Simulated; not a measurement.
# Rh: single points about a listed cell

Aim: see how energy, forces, stress and gap of Rh answer to moves of single atoms, swapped elements, distortions that keep the symmetry. Nothing is relaxed unless a step says so.

Computed with an electronic-structure code (DFT PBE, scalar-relativistic, plane waves, PAW, unless a step's input says otherwise).

**1. The structure to begin with**

The structure is hexagonal, space group P6_3/mmc (No. 194). The conventional cell has a = 2.731 Å, b = 2.731 Å, c = 4.428 Å, α = 90.00°, β = 90.00°, γ = 120.00°. Rh (site symmetry -6m2) has 12 Rh at 2.72 to 2.73 Å as nearest neighbours.

Coordinates:

```cif
data_structure
_symmetry_space_group_name_H-M 'P6_3/mmc'
_symmetry_Int_Tables_number 194
_cell_length_a 2.7310
_cell_length_b 2.7310
_cell_length_c 4.4285
_cell_angle_alpha 90.000
_cell_angle_beta 90.000
_cell_angle_gamma 120.000
_cell_volume 28.60
loop_
_atom_site_label
_atom_site_type_symbol
_atom_site_symmetry_multiplicity
_atom_site_Wyckoff_symbol
_atom_site_fract_x
_atom_site_fract_y
_atom_site_fract_z
_atom_site_occupancy
Rh1 Rh 2 c 0.66667 0.33333 0.75000 1
```

The structure comes from the Materials Project (structure only).

**2. A single atom displaced**

What differs from the listed cell: atom 2 (Rh) moved by 0.05 Å.

Contents of input.yaml:

```yaml
crystal:
  lattice:
    - [2.7309790422, 0.0, 0.0]
    - [-1.3654895211, 2.3650972278, 0.0]
    - [0.0, 0.0, 4.428489]
  atoms:
    - { symbol: Rh, position: [0.66666667, 0.33333333, 0.75] }
    - { symbol: Rh, position: [0.3250698741, 0.6552295081, 0.242031142] }
basis:
  ecutwfc: 420
kpoints:
  mp_grid: { grid: [15, 15, 8] }
hamiltonian:
  xc: pbe
scf:
  occupations: { method: gaussian, width: 0.1 }
output:
  forces: true
  stress: true
  eigenvalues: true
```

Output, shortened:

```text
Warning: RAYON_NUM_THREADS=1 ignored (pool sized by the plan → 1); use --threads N
[...]
Pseudopotentials: kind: paw
Pseudopotential: Rh, paw, valence charge 17, recommended cutoff 420 eV (normal), Rh.paw
Functional definition: PBE
[...]
Crystal: 2 atoms, lattice volume = 28.604 Å³
Basis set: ecut = 420 eV, 573 PW (Γ), exchange–correlation on 40×40×60 points (8 copies of the dense FFT grid, shifted against one another)
Bands: 21, of which v1, the nominal top of the filled ones, is band 17 counted from 1 (16 counted from 0)
Symmetry: 2 space group operations
Space group: P-1 (ITA 2), of the structure as read, at distance tolerance 3.1e-5 Å
k-points: 901 of 1800
[...]
SCF iter   1: F=—  HF=-12805.693908 eV  |F-HF|=—  |Δ(HF+E_count)|=         —  Δρ=8.09e-3  dr2=3.12e-3  ethr=1.77e-3  ⟨swp⟩=4.8  Hψ=72627  notcnv=0
[...]
SCF iter   7: F=-12805.696748 eV  HF=-12805.696748 eV  |F-HF|=2.00e-9  |Δ(HF+E_count)|=   3.12e-8  Δρ=3.91e-6  dr2=3.39e-9  ethr=2.94e-10  ⟨swp⟩=4.1  Hψ=61595  notcnv=0
[...]
SCF converged after 7 iterations
Free energy (F): -12805.696748 eV
[...]
E sigma→0 (E₀):  -12805.687397 eV
Entropy (-TS):   -0.018703 eV (-9.352 meV/atom)
Fermi energy:    21.367687 eV
[...]
--- Forces (eV/Å), atoms counted from 1 ---
  atom   1  Rh    -0.02757744    -0.10129356    -0.32486305
  atom   2  Rh     0.02757744     0.10129356     0.32486305
[...]
--- Stress (GPa, compression-positive) ---
       -2.450755       0.084726       0.037703
        0.084726      -3.095682       0.137649
        0.037703       0.137649      -4.474508
  P = ⅓ Tr σ = -3.3403 GPa (-33.403 kbar)
--- Band table (eV; the first three rows and the last of 901) ---
  k-point 0: bands = ["-57.4632", "-57.3641", "-25.6436", "-25.0746", "-25.0619", "-24.9892", "-24.9749", "-24.9741", "13.6053", "15.4829", "18.4222", "18.4988", "18.5274", "18.9765", "19.0092", "19.5302", "19.6598", "21.4336", "21.5666", "22.1175", "29.5626"]
[...]
```

Run time: 26 s. Hardware: 1 thread of an Arm CPU, shared host; peak memory 0.64 GiB.

Sizes of the forces (eV/Å): Rh1 0.34, Rh2 0.34.

**3. A change within the space group**

Against the listed cell: strain xx, yy, zz, yz, xz, xy = +1.4, +1.4, +7.4, +0.0, +0.0, +0.0 %.

Contents of input.yaml:

```yaml
crystal:
  lattice:
    - [2.7685846236, 0.0, 0.0]
    - [-1.3842923118, 2.3976646166, 0.0]
    - [0.0, 0.0, 4.7551786335]
  atoms:
    - { symbol: Rh, position: [0.66666667, 0.33333333, 0.75] }
    - { symbol: Rh, position: [0.33333333, 0.66666667, 0.25] }
basis:
  ecutwfc: 420
kpoints:
  mp_grid: { grid: [18, 18, 10] }
hamiltonian:
  xc: pbe
scf:
  occupations: { method: gaussian, width: 0.1 }
output:
  forces: true
  stress: true
  eigenvalues: true
  populations: true
```

Output, shortened:

```text
Warning: RAYON_NUM_THREADS=1 ignored (pool sized by the plan → 1); use --threads N
[...]
[... 3 set-up lines as earlier in the session ...]
[...]
Crystal: 2 atoms, lattice volume = 31.566 Å³
Basis set: ecut = 420 eV, 603 PW (Γ), exchange–correlation on 40×40×64 points (8 copies of the dense FFT grid, shifted against one another)
Bands: 21, of which v1, the nominal top of the filled ones, is band 17 counted from 1 (16 counted from 0)
Symmetry: 24 space group operations
Space group: P63/mmc (ITA 194), of the structure as read, at distance tolerance 3.2e-5 Å
k-points: 222 of 3240
[...]
SCF iter   1: F=—  HF=-12805.412002 eV  |F-HF|=—  |Δ(HF+E_count)|=         —  Δρ=6.01e-3  dr2=2.15e-3  ethr=1.77e-3  ⟨swp⟩=4.8  Hψ=17885  notcnv=0
[...]
SCF iter   6: F=-12805.413720 eV  HF=-12805.413720 eV  |F-HF|=2.07e-10  |Δ(HF+E_count)|=   2.78e-8  Δρ=5.99e-6  dr2=3.86e-9  ethr=1.97e-10  ⟨swp⟩=2.5  Hψ=16015  notcnv=0
[...]
SCF converged after 6 iterations
Free energy (F): -12805.413720 eV
[...]
E sigma→0 (E₀):  -12805.403001 eV
Entropy (-TS):   -0.021439 eV (-10.720 meV/atom)
Fermi energy:    18.729199 eV
[...]
--- Forces (eV/Å), atoms counted from 1 ---
  atom   1  Rh     0.00000000    -0.00000000     0.00000000
  atom   2  Rh     0.00000000     0.00000000     0.00000000
[...]
--- Stress (GPa, compression-positive) ---
      -17.543976      -0.000000       0.000000
        0.000000     -17.543976       0.000000
        0.000000       0.000000     -27.127119
  P = ⅓ Tr σ = -20.7384 GPa (-207.384 kbar)
--- Band table (eV; the first three rows and the last of 222) ---
[... band rows left out ...]
[...]
--- Löwdin populations: 2 sites ---
  site symbol       q [e]
     0     Rh     16.9013
     1     Rh     16.9013
  spilling = 0.005809 (of n_electrons = 34.000000)
```

Run time: 8.9 s. Hardware: 1 thread of an Arm CPU, shared host; peak memory 0.37 GiB.

By site:

```csv
atom,Löwdin electrons
Rh1,16.90
Rh2,16.90
```

The Löwdin counts miss 0.20 of the 34 electrons, which the atomic orbitals do not span, so they are no charges.

**4. Substitution of an element, cell strained: Rh → Zr, first probe**

Against the listed cell: Zr takes all sites of Rh, and lengths are scaled by 1.139 as a first guess of the size; strain xx, yy, zz, yz, xz, xy = -0.6, -0.6, -0.6, +0.0, +0.0, +0.0 %.

Contents of input.yaml:

```yaml
crystal:
  lattice:
    - [3.0923911544, 0.0, 0.0]
    - [-1.5461955772, 2.6780892982, 0.0]
    - [0.0, 0.0, 5.0145460654]
  atoms:
    - { symbol: Zr, position: [0.66666667, 0.33333333, 0.75] }
    - { symbol: Zr, position: [0.33333333, 0.66666667, 0.25] }
basis:
  ecutwfc: 420
kpoints:
  mp_grid: { grid: [6, 6, 4] }
hamiltonian:
  xc: pbe
scf:
  occupations: { method: gaussian, width: 0.1 }
output:
  forces: true
  stress: true
  eigenvalues: true
```

Output, shortened:

```text
[...]
SCF converged after 6 iterations
Free energy (F): -8367.477193 eV
[...]
E sigma→0 (E₀):  -8367.469825 eV
Entropy (-TS):   -0.014735 eV (-7.368 meV/atom)
Fermi energy:    16.003479 eV
[...]
--- Forces (eV/Å), atoms counted from 1 ---
  atom   1  Zr     0.00000000     0.00000000     0.00000000
  atom   2  Zr    -0.00000000    -0.00000000     0.00000000
[...]
--- Stress (GPa, compression-positive) ---
       12.614786       0.000000       0.000000
       -0.000000      12.614786       0.000000
        0.000000       0.000000      13.107165
  P = ⅓ Tr σ = 12.7789 GPa (127.789 kbar)
--- Band table (eV; the first three rows and the last of 21) ---
  k-point 0: bands = ["-32.6533", "-32.4215", "-11.3999", "-10.1518", "-10.1518", "-10.0056", "-9.9709", "-9.9709", "10.1451", "12.6128", "16.8334", "16.8661", "16.8661", "17.4746", "17.6309", "17.6309"]
[...]
```

Run time: 1 s. Hardware: 1 thread of an Arm CPU, shared host; peak memory 0.28 GiB.

**5. One element swapped, cell strained: Rh → Zr**

Changes to input.yaml since step 4:

```diff
@@ -11,3 +11,3 @@
 kpoints:
-  mp_grid: { grid: [6, 6, 4] }
+  mp_grid: { grid: [15, 15, 8] }
 hamiltonian:
@@ -20 +20,2 @@
   eigenvalues: true
+  populations: true
```

Output, shortened:

```text
Warning: RAYON_NUM_THREADS=1 ignored (pool sized by the plan → 1); use --threads N
[...]
[... 1 set-up line as earlier in the session ...]
Pseudopotential: Zr, paw, valence charge 12, recommended cutoff 420 eV (normal), Zr.paw
[... 1 set-up line as earlier in the session ...]
[...]
Crystal: 2 atoms, lattice volume = 41.529 Å³
Basis set: ecut = 420 eV, 785 PW (Γ), exchange–correlation on 48×48×72 points (8 copies of the dense FFT grid, shifted against one another)
Bands: 16, of which v1, the nominal top of the filled ones, is band 12 counted from 1 (11 counted from 0)
[... 1 set-up line as earlier in the session ...]
Space group: P63/mmc (ITA 194), of the structure as read, at distance tolerance 3.5e-5 Å
k-points: 135 of 1800
[...]
SCF iter   1: F=—  HF=-8367.475146 eV  |F-HF|=—  |Δ(HF+E_count)|=         —  Δρ=3.20e-3  dr2=1.31e-3  ethr=1.77e-3  ⟨swp⟩=4.9  Hψ=9198  notcnv=0
[...]
SCF iter   6: F=-8367.475678 eV  HF=-8367.475678 eV  |F-HF|=1.85e-9  |Δ(HF+E_count)|=   6.29e-8  Δρ=2.99e-6  dr2=3.05e-9  ethr=4.17e-10  ⟨swp⟩=4.1  Hψ=6360  notcnv=0
[...]
SCF converged after 6 iterations
Free energy (F): -8367.475678 eV
[...]
E sigma→0 (E₀):  -8367.470797 eV
Entropy (-TS):   -0.009763 eV (-4.882 meV/atom)
Fermi energy:    15.972211 eV
[...]
--- Forces (eV/Å), atoms counted from 1 ---
  atom   1  Zr     0.00000000     0.00000000     0.00000000
  atom   2  Zr    -0.00000000    -0.00000000     0.00000000
[...]
--- Stress (GPa, compression-positive) ---
       13.147990       0.000000       0.000000
        0.000000      13.147990       0.000000
        0.000000       0.000000      13.592128
  P = ⅓ Tr σ = 13.2960 GPa (132.960 kbar)
--- Band table (eV; the first three rows and the last of 135) ---
  k-point 0: bands = ["-32.6608", "-32.4293", "-11.3960", "-10.1635", "-10.1635", "-10.0025", "-9.9830", "-9.9830", "10.1450", "12.6121", "16.8357", "16.8570", "16.8570", "17.4775", "17.6212", "17.6212"]
[...]
--- Löwdin populations: 2 sites ---
  site symbol       q [e]
     0     Zr     11.9478
     1     Zr     11.9478
  spilling = 0.004349 (of n_electrons = 24.000000)
```

Run time: 6.1 s. Hardware: 1 thread of an Arm CPU, shared host; peak memory 0.34 GiB.

Site by site:

```csv
atom,Löwdin electrons
Zr1,11.95
Zr2,11.95
```

**6. One atom moved**

Against the listed cell: atom 1 (Rh) moved by 0.38 Å.

Contents of input.yaml:

```yaml
crystal:
  lattice:
    - [2.7309790422, 0.0, 0.0]
    - [-1.3654895211, 2.3650972278, 0.0]
    - [0.0, 0.0, 4.428489]
  atoms:
    - { symbol: Rh, position: [0.7459445947, 0.4918891795, 0.75] }
    - { symbol: Rh, position: [0.33333333, 0.66666667, 0.25] }
basis:
  ecutwfc: 420
kpoints:
  mp_grid: { grid: [15, 15, 8] }
hamiltonian:
  xc: pbe
scf:
  occupations: { method: gaussian, width: 0.1 }
output:
  forces: true
  stress: true
  eigenvalues: true
  populations: true
```

Output, shortened:

```text
Warning: RAYON_NUM_THREADS=1 ignored (pool sized by the plan → 1); use --threads N
[...]
[... 3 set-up lines as earlier in the session ...]
[...]
Crystal: 2 atoms, lattice volume = 28.604 Å³
Basis set: ecut = 420 eV, 573 PW (Γ), exchange–correlation on 40×40×60 points (8 copies of the dense FFT grid, shifted against one another)
Bands: 21, of which v1, the nominal top of the filled ones, is band 17 counted from 1 (16 counted from 0)
Symmetry: 8 space group operations
Space group: Cmcm (ITA 63), of the structure as read, at distance tolerance 3.1e-5 Å
k-points: 320 of 1800
[...]
SCF iter   1: F=—  HF=-12805.497362 eV  |F-HF|=—  |Δ(HF+E_count)|=         —  Δρ=4.83e-3  dr2=1.53e-3  ethr=1.77e-3  ⟨swp⟩=4.7  Hψ=25859  notcnv=0
[...]
SCF iter   6: F=-12805.499921 eV  HF=-12805.499921 eV  |F-HF|=2.69e-8  |Δ(HF+E_count)|=   4.65e-8  Δρ=1.29e-5  dr2=3.61e-8  ethr=2.94e-10  ⟨swp⟩=4.4  Hψ=22369  notcnv=0
[...]
SCF converged after 6 iterations
Free energy (F): -12805.499921 eV
[...]
E sigma→0 (E₀):  -12805.490210 eV
Entropy (-TS):   -0.019422 eV (-9.711 meV/atom)
Fermi energy:    21.267960 eV
[...]
--- Forces (eV/Å), atoms counted from 1 ---
  atom   1  Rh     0.00000000    -0.91361891     0.00000000
  atom   2  Rh     0.00000000     0.91361891     0.00000000
[...]
--- Stress (GPa, compression-positive) ---
       -1.404881       0.000000       0.000000
        0.000000      -4.835594       0.000000
        0.000000       0.000000       4.889771
  P = ⅓ Tr σ = -0.4502 GPa (-4.502 kbar)
--- Band table (eV; the first three rows and the last of 320) ---
[... band rows left out ...]
[...]
--- Löwdin populations: 2 sites ---
  site symbol       q [e]
     0     Rh     16.9004
     1     Rh     16.9004
  spilling = 0.005861 (of n_electrons = 34.000000)
```

It took 11 s on 1 thread of an Arm CPU, shared host; peak memory 0.38 GiB.

By site:

```csv
atom,Löwdin electrons
Rh1,16.90
Rh2,16.90
```

The Löwdin counts miss 0.20 of the 34 electrons, which the atomic orbitals do not span, so they are no charges.

Sizes of the forces (eV/Å): Rh1 0.91, Rh2 0.91.

**7. All points side by side**

| step | case | energy (meV/atom) | pressure (GPa) | largest force (eV/Å) | gap on the mesh (eV) |
| --- | --- | --- | --- | --- | --- |
| 2 | a single atom displaced | +0.0 | -3.3 | 0.34 | 0.00 |
| 3 | a change within the space group | +142.2* | -20.7 | 0.00 | 0.00 |
| 5 | one element swapped, cell strained: Rh → Zr | n/a | 13.3 | 0.00 | 0.00 |
| 6 | one atom moved | +98.6 | -0.5 | 0.91 | 0.00 |

Energies are counted from step 2, with the smearing taken to zero; a star marks another k mesh, which can shift energies by itself, so starred rows don't rank against the others. Other atoms or functionals have another zero of energy (n/a). A gap of 0.00 means none on the mesh at this level.

In words: Among the distorted cells of the listed formula and level the largest force, 0.91 eV/Å, comes in step 6, shared by 2 atoms. The distorted cells of the listed formula and level show no gap on the mesh.
